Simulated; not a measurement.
**B on Si (111)**

Aim: for Si, find where and how strongly B adsorbs.

Computed with an electronic-structure code (DFT PBEsol, scalar-relativistic, plane waves, PAW, unless a step's input says otherwise).

4 further runs of the same task are left out: 1 that didn't finish, 3 set aside as unsound or not needed.

## 1. The system as given

The structure is trigonal, space group P3m1 (No. 156). Conventional cell: a = 3.842 Å, b = 3.842 Å, c = 24.058 Å, α = 90.00°, β = 90.00°, γ = 120.00°. Si (site symmetry 3m) has 3 Si at 2.35 Å as nearest neighbours. Si (site symmetry 3m) is surrounded by 4 Si at 2.35 Å. Around Si (site symmetry 3m) lie 4 Si at 2.35 to 2.41 Å. Si (site symmetry 3m) has 4 Si at 2.32 to 2.41 Å as nearest neighbours. Si (site symmetry 3m) is surrounded by 3 Si at 2.32 Å.

Coordinates:

```xyz
6
Lattice="3.8417 0.0000 0.0000 -1.9209 3.3270 0.0000 0.0000 0.0000 24.0577" Properties=species:S:1:pos:R:3 pbc="T T T"
Si    0.0000    2.2180    8.5000
Si    0.0000    0.0000    9.2842
Si    0.0000    0.0000   11.6367
Si    1.9209    1.1090   12.4013
Si    1.9209    1.1090   14.8134
Si    0.0000    2.2180   15.4874
```

Miller indices refer to the conventional cell of the relaxed bulk, Fd-3m (No. 227): a = 5.433 Å, b = 5.433 Å, c = 5.433 Å, α = 90.00°, β = 90.00°, γ = 90.00°.

This (111) slab, 7.1 Å thick as cut, with 17 Å of vacuum; its outer planes are Si (top) and Si (bottom), was relaxed beforehand with its lower half held: -3726.3890 eV, work function 4.81 eV (top face), 4.94 eV (bottom face), dipole along +c 0.009 e·Å per cell.

## 2. B put at a top (Si) site

With the adsorbate the run is spin-polarised.

input.yaml reads:

```yaml
crystal:
  lattice:
    - [3.8417168285, 0.0, 0.0]
    - [-1.9208584143, 3.3270243676, 0.0]
    - [0.0, 0.0, 26.0576844746]
  atoms:
    - { symbol: Si, position: [0.3333333333, 0.6666666667, 0.3261993601] }
    - { symbol: Si, position: [0.0, 0.0, 0.3562936366] }
    - { symbol: Si, position: [0.0, 0.0, 0.4465764664] }
    - { symbol: Si, position: [0.6666666667, 0.3333333333, 0.4759187094] }
    - { symbol: Si, position: [0.6666666667, 0.3333333333, 0.5684833007] }
    - { symbol: Si, position: [0.3333333333, 0.6666666667, 0.5943515509] }
    - { symbol: B, position: [0.3333333333, 0.6666666667, 0.6695692857], spin: 1.0 }
basis:
  ecutwfc: 420
kpoints:
  mp_grid: { grid: [9, 9, 1] }
hamiltonian:
  xc: pbesol
scf:
  occupations: { method: gaussian, width: 0.05 }
output:
  forces: true
  eigenvalues: true
  populations: true
  write_density: true
  write_potential: true
  elf: true
  volumetric_format: npy
magnetization:
  spin_polarized: true
relax:
  adjacent_minimum: "off"
  f_tol: 0.03
  max_steps: 70
  constraints: [{ sites: [0, 1, 2] }]
efield:
  axis: 3
  dipole_correction: true
  ramp_width: 0.04
```

Run with:

```console
> dft run input.yaml --threads 1 --pin off --max-ram 2560MiB --backend cpu --events-out ev --progress --plain --runs-dir out
```

The log of the run:

```text
Warning: RAYON_NUM_THREADS=1 ignored (pool sized by the plan → 1); use --threads N
Engine: dft, x86_64-unknown-linux-gnu
Pseudopotentials: kind: paw
Pseudopotential: Si, paw, valence charge 4, recommended cutoff 420 eV (normal), Si.paw
Pseudopotential: B, paw, valence charge 3, recommended cutoff 420 eV (normal), B.paw
Functional definition: PBEsol
  exchange = pbesol_x
  correlation = pbesol_c
Crystal: 7 atoms, lattice volume = 333.056 Å³
Basis set: ecut = 420 eV, 6519 PW (Γ), exchange–correlation on 54×54×360 points (8 copies of the dense FFT grid, shifted against one another)
Bands: 21, of which v1, the nominal top of the filled ones, is band 14 counted from 1 (13 counted from 0)
Symmetry: 6 space group operations
k-points: 12 of 81 (time reversal used)
Non-local potential: Si, projectors of the file, l = 0: 2, l = 1: 2, l = 2: 2
Non-local potential: B, projectors of the file, l = 0: 2, l = 1: 2, l = 2: 1
PAW form: soft (Blöchl's): semilocal exchange-correlation on the pseudo side does not see the compensation charge
PAW frozen core: Si, regenerated for the run's functional, and the local potential with it (the file was generated under x = pbe(κ = 0.804, μ = 0.2195149727645171), c = pbe(β = 0.06672455060314922))
PAW frozen core: B, regenerated for the run's functional, and the local potential with it (the file was generated under x = pbe(κ = 0.804, μ = 0.2195149727645171), c = pbe(β = 0.06672455060314922))
PAW one-centre angular grid: Si, 110 points (default); XC on 64 Gauss nodes
PAW one-centre angular grid: B, 110 points (default); XC on 64 Gauss nodes
Initial density: superposition of atomic densities (neutral atoms: chi_scale 0, normalization atom)
Starting moments: Σ|m| = 1 μB on 1 of 7 sites
Initial wavefunctions: pseudopotential atomic-orbital guess
Functional: x = pbesol(κ = 0.804, μ = 0.12345679012345678), c = pbesol(β = 0.046)
SCF iter   1: F=—  HF=-3875.880435 eV  |F-HF|=—  |Δ(HF+E_count)|=         —  Δρ=1.54e-2 (↑1.54e-2 ↓1.45e-2)  dr2=5.62e0  dr2_m=3.77e-2  M=0.913 μB ∫|m|=0.926 μB  β_m=0.30  ethr=3.10e-3  p=-0.000 e·Å  D=-1.13e-8 V/Å  ΔV_dip=0.00 eV  dr2_dipole=1.14e0  V_vac-E_F(+/−)=6.20/6.20 eV  ⟨swp⟩=10.0  Hψ=3860  notcnv=0
efield: sawtooth ramp at fractional position 0.9779 (placed from the atoms, in the widest stretch of the axis that holds none; the zero of the levels goes with the place), width 0.0400; the density the first Hamiltonian is built on has a dipole p = -0.000 e·Å; the dipole correction subtracts the counter field D = -1.13e-8 V/Å, which shifts the + side's vacuum level by +0.00 eV against the − side's; the planar-averaged density in the ramp window peaks in size at 2.3e-8 e/Å³
preconditioner: auto → LDOS  [metal: Δε(μ)=0.016 eV  Ē_g=7.364 eV  σ=0.050 eV  W_gap=0.18  n_scr=14 (ndim 8)  ℏωp=10.6 eV  f_vac=0.499  D(μ)=5.75/eV (n_scr^D=14)]
spin=Collinear: LDOS preconditioning applied to the charge; magnetization (m = ρ↑ − ρ↓) channel mixes plain (no charge-response kernel on spin).
SCF iter   2: F=—  HF=-3875.505935 eV  |F-HF|=—  |Δ(HF+E_count)|=   3.74e-1  Δρ=1.09e-2 (↑1.09e-2 ↓1.02e-2)  dr2=3.23e0  dr2_m=2.07e-2  M=0.860 μB ∫|m|=0.886 μB  β_m=0.30  ethr=3.10e-3  p=-0.010 e·Å  D=-5.60e-3 V/Å  ΔV_dip=0.15 eV  dr2_dipole=5.70e-1  V_vac-E_F(+/−)=6.15/6.00 eV  ⟨swp⟩=1.0  Hψ=696  notcnv=0  defer=1  κ⁻¹=1.0e0(r=1)
SCF iter   3: F=—  HF=-3875.092976 eV  |F-HF|=—  |Δ(HF+E_count)|=   4.13e-1  Δρ=3.73e-3 (↑3.73e-3 ↓2.57e-3)  dr2=4.60e-1  dr2_m=9.68e-3  M=0.731 μB ∫|m|=0.812 μB  β_m=0.30  ethr=3.10e-3  p=-0.042 e·Å  D=-2.26e-2 V/Å  ΔV_dip=0.59 eV  dr2_dipole=2.80e-2  V_vac-E_F(+/−)=6.02/5.43 eV  ⟨swp⟩=2.7  Hψ=864  notcnv=0  defer=1  κ⁻¹=2.5e-3(r=2)
SCF iter   4: F=—  HF=-3875.116390 eV  |F-HF|=—  |Δ(HF+E_count)|=   2.34e-2  Δρ=3.26e-3 (↑3.26e-3 ↓2.74e-3)  dr2=4.19e-1  dr2_m=5.93e-3  M=0.726 μB ∫|m|=0.817 μB  β_m=0.30  ethr=1.70e-3  p=-0.054 e·Å  D=-2.92e-2 V/Å  ΔV_dip=0.76 eV  dr2_dipole=5.40e-2  V_vac-E_F(+/−)=6.13/5.37 eV  ⟨swp⟩=1.9  Hψ=755  notcnv=0  defer=44  κ⁻¹=1.6e-3(r=3)
[... 52 lines left out ...]
SCF converged after 11 iterations
Magnetization: -0.7040 μB (13.1480 up, 13.8520 down)
Absolute magnetization: 0.7628 μB (∫|ρ↑−ρ↓|, with the PAW one-centre terms)
Spin contamination: 0.0566 ħ² per cell (⟨S²⟩ above its minimum at these occupations)
Per-site moments (μB) at R_I (Å): [(-0.1795088597196938, 0.9704316149313849), (-0.023610113369805164, 0.9704316149313849), (-0.04113193156299792, 0.967813427769747), (-0.011104443651086256, 0.967813427769747), (-0.0035759351550353298, 0.9657081612436003), (-0.002985214086278665, 0.8469488222230456), (0.0024326378574353077, 0.8469488222230456)]
Free energy (F): -3875.198059 eV
Harris-Foulkes:  -3875.198059 eV  (|F-HF|=7.26e-10)
Internal energy: -3875.196919 eV  (E = F + TS)
E sigma→0 (E₀):  -3875.197489 eV
Entropy (-TS):   -0.001140 eV (-0.163 meV/atom)
Fermi energy:    -0.912468 eV
Dipole field:    D = -0.068767 V/Å  (p = -0.126572 e·Å, saw-weighted, corrected)
Work function:   Φ+ = 6.4904 eV   Φ− = 4.6985 eV
Levels:          The Fermi level and band energies are counted from a zero that moves with the ramp; work functions are not
--- Per-component energies (eV) ---
  E_band       = -155.727195
  E_kinetic    = 273.284420
  E_local      = -8160.122280  (includes V_loc(G=0)·N_el)
  E_nonlocal   = 172.316807
  E_hartree    = 3942.867183
  E_xc         = -352.928233
  E_vxc        = -309.578924  (∫ρ·V_xc dr)
  E_paw        = -3068.373965  (= ΣΔE_a)
  E_vpaw       = -16.738540  (= ΣTr[D̂ρ^β])
  E_aug_tail   = 0.000036  (compensation charges beyond the density's cutoff)
  E_efield     = 0.004352  (sawtooth field / dipole correction)
  E_vefield    = -0.623678  (∫n·V_field dr)
  E_ewald      = 3317.550686
  E_core_change = 0.204075  (= ΣΔE_core)
  E_smearing   = -0.001140  (= −TS)
  E_closure    = -0.000000  (closes the sum)
  Σ components = -3875.198059   (vs F -3875.198059, Δ=0.00e0)
--- Forces (eV/Å), atoms counted from 1 ---
  atom   1  Si     0.00000000     0.00000000     0.53083194
  atom   2  Si    -0.00000000    -0.00000000    -0.65252507
  atom   3  Si     0.00000000     0.00000000     0.11988209
  atom   4  Si     0.00000000    -0.00000000    -0.00775837
  atom   5  Si     0.00000000     0.00000000     0.00835342
  atom   6  Si    -0.00000000    -0.00000000     0.00071227
  atom   7  B      0.00000000     0.00000000     0.00051199
  max |Σ_I F_I| component: 8.26e-6 eV/Å
--- Band table (eV; the first three rows and the last of 24) ---
[... band rows left out ...]
--- Relaxed structure (4 steps of the walk, 4 accepted, 0 SCFs on fresh bases) ---
  F+E_penalty+E_count = -3875.19805914 eV   max|allowed force component| = 8.353e-3 eV/Å
  atoms:
    - { symbol: Si, position: [0.33333333333333326, 0.6666666666666665, 0.3261993601] }
    - { symbol: Si, position: [5.286776307661908e-18, -9.251858538569898e-17, 0.3562936366] }
    - { symbol: Si, position: [5.286776307661908e-18, -9.251858538569898e-17, 0.44657646640000004] }
    - { symbol: Si, position: [0.6666666666666667, 0.33333333333333326, 0.47593192071023754] }
    - { symbol: Si, position: [0.6666666666666667, 0.33333333333333326, 0.566575877313812] }
    - { symbol: Si, position: [0.33333333333333326, 0.6666666666666665, 0.5953249774271934] }
    - { symbol: B, position: [0.33333333333333326, 0.6666666666666665, 0.6741197478526565] }
--- Löwdin populations: 7 sites ---
  site symbol       q [e]    m [muB]
     0     Si      3.9556    -0.5849
     1     Si      3.9697     0.0005
     2     Si      3.9433    -0.0848
     3     Si      3.9447    -0.0220
     4     Si      3.9395    -0.0068
     5     Si      3.8971    -0.0110
     6      B      3.0559     0.0135
  spilling = 0.010897 (of n_electrons = 27.000000)
```

Run time: 5.7 min. Hardware: 1 thread of Intel Xeon at 2.50GHz (Skylake/Cascade Lake), shared host; peak memory 0.59 GiB.

Relaxation path:

| step | E - E(step 1) (eV/cell) | largest force component (eV/Å) |
| --- | --- | --- |
| 1 | 0.0000 | 0.9197 |
| 2 | -0.0501 | 0.4911 |
| 3 | -0.0641 | 0.0680 |
| 4 | -0.0645 | 0.0084 |

Step 1 is the start.

A dipole layer in the vacuum cancels the field that periodic copies would set up if the slab's two faces differ.

Atoms 1, 2, 3 (counted from 1; the input counts from 0) are held at their places.

From the log: work function 6.49 eV (top face), 4.70 eV (bottom face); dipole along +c -0.127 e·Å per cell.

Site by site:

```tsv
atom	moment in the atom's sphere (μB)	Löwdin electrons
Si1	-0.18	3.96
Si2	-0.02	3.97
Si3	-0.04	3.94
Si4	-0.01	3.94
Si5	0.00	3.94
Si6	0.00	3.90
B7	0.00	3.06
```

The Löwdin counts miss 0.29 of the 27 electrons, which the atomic orbitals do not span, so they are no charges.

Density in a lattice plane of the grid's cell (edges 3.84 and 26.06 Å, at 0.667 of the third edge), which holds Si and B.

Ten even steps from ' ' (0.00 e/Å³) to '@' (0.82 e/Å³):
```
            
            
            
            
            
  --##--    
  ==@@==    
::==..==::..
::::::::::::
..      ..::
--..    --**
..      ....
--==--==--::
..--==--..  
            
            
            
            
            
            
```
Columns run along the first of these edges and rows up along the second, over one cell in 6 and 20 even steps from the bottom left corner. Atoms in the plane (fractional): Si at (0.33, 0.33), Si at (0.33, 0.60), B at (0.33, 0.67).

ELF in the same plane.

Ten even steps from '0' (0.00) to '9' (0.99):
```
000000
000000
000000
000000
179710
799960
289820
753574
554554
300035
720179
210023
772775
588851
168610
000000
000000
000000
000000
000000
```
Columns run along the first of these edges and rows up along the second, over one cell in 6 and 20 even steps from the bottom left corner. Atoms in the plane (fractional): Si at (0.33, 0.33), Si at (0.33, 0.60), B at (0.33, 0.67).

Both are smooth fields of the valence electrons: close to the nuclei they are not physical.

Spin density (up less down) in a lattice plane of the grid's cell (edges 3.84 and 26.06 Å, at 0.667 of the third edge), which holds Si and B.

Ten even steps from '0' (-0.15 e/Å³) to '9' (0.00 e/Å³):
```
999999
999999
999999
999999
999999
999999
999999
999999
999999
999999
999999
999999
987899
840489
999999
999999
999999
999999
999999
999999
```
Columns run along the first of these edges and rows up along the second, over one cell in 6 and 20 even steps from the bottom left corner. Atoms in the plane (fractional): Si at (0.33, 0.33), Si at (0.33, 0.60), B at (0.33, 0.67).

Maxima of ELF outside the ion cores: 1.00 beside B, off the lines to its neighbours, 0.9 Å from B; 0.98 on the B–Si line, 0.9 Å from B; 0.95 on the Si–Si line, 1.0 Å from Si.

## 3. Changed: ecutwfc 450 eV

input.yaml reads:

```yaml
crystal:
  lattice:
    - [3.8417168285, 0.0, 0.0]
    - [-1.9208584143, 3.3270243676, 0.0]
    - [0.0, 0.0, 26.0576844746]
  atoms:
    - { symbol: Si, position: [0.3333333333, 0.6666666667, 0.3261993601] }
    - { symbol: Si, position: [0.0, 0.0, 0.3562936366] }
    - { symbol: Si, position: [0.0, 0.0, 0.4465764664] }
    - { symbol: Si, position: [0.6666666667, 0.3333333333, 0.4759319207] }
    - { symbol: Si, position: [0.6666666667, 0.3333333333, 0.5665758773] }
    - { symbol: Si, position: [0.3333333333, 0.6666666667, 0.5953249774] }
    - { symbol: B, position: [0.3333333333, 0.6666666667, 0.6741197479], spin: 1.0 }
basis:
  ecutwfc: "450 eV"
kpoints:
  mp_grid: { grid: [9, 9, 1] }
hamiltonian:
  xc: pbesol
scf:
  occupations: { method: gaussian, width: 0.05 }
output:
  forces: true
  eigenvalues: true
magnetization:
  spin_polarized: true
efield:
  axis: 3
  dipole_correction: true
  ramp_width: 0.04
```

Run with:

```console
> dft run input.yaml --threads 1 --pin off --max-ram 2560MiB --backend cpu --events-out ev --progress --plain --runs-dir out
```

The log of the run, cut to the lines that bear on the results:

```text
Warning: RAYON_NUM_THREADS=1 ignored (pool sized by the plan → 1); use --threads N
[...]
[... 4 set-up lines as earlier in the session ...]
[...]
Crystal: 7 atoms, lattice volume = 333.056 Å³
[...]
--- Forces (eV/Å), atoms counted from 1 ---
  atom   1  Si     0.00000000     0.00000000     0.53103868
  atom   2  Si    -0.00000000    -0.00000000    -0.65251152
  atom   3  Si     0.00000000     0.00000000     0.11990837
  atom   4  Si    -0.00000000    -0.00000000    -0.00776822
  atom   5  Si     0.00000000     0.00000000     0.00829577
  atom   6  Si    -0.00000000    -0.00000000     0.00108960
  atom   7  B      0.00000000     0.00000000    -0.00004764
[...]
--- Band table (eV; the first three rows and the last of 24) ---
[... band rows left out ...]
[...]
```

Wall time 1.9 min (1 thread of Intel Xeon at 2.50GHz (Skylake/Cascade Lake), shared host); peak memory 0.59 GiB.

```tsv
run	ending	energy change	gap (eV)	abs. moment (μB)	force (eV/Å)	cycles	time
step 2	converged	0	0.00	0.76	0.65	-	5.7 min
variant	converged	-0.2 meV/atom	0.00	0.76	0.65	37	1.9 min
```

Changing the cutoff leaves the energy as it was (-0.2 meV/atom).

(Continued in part 2 of 3.)
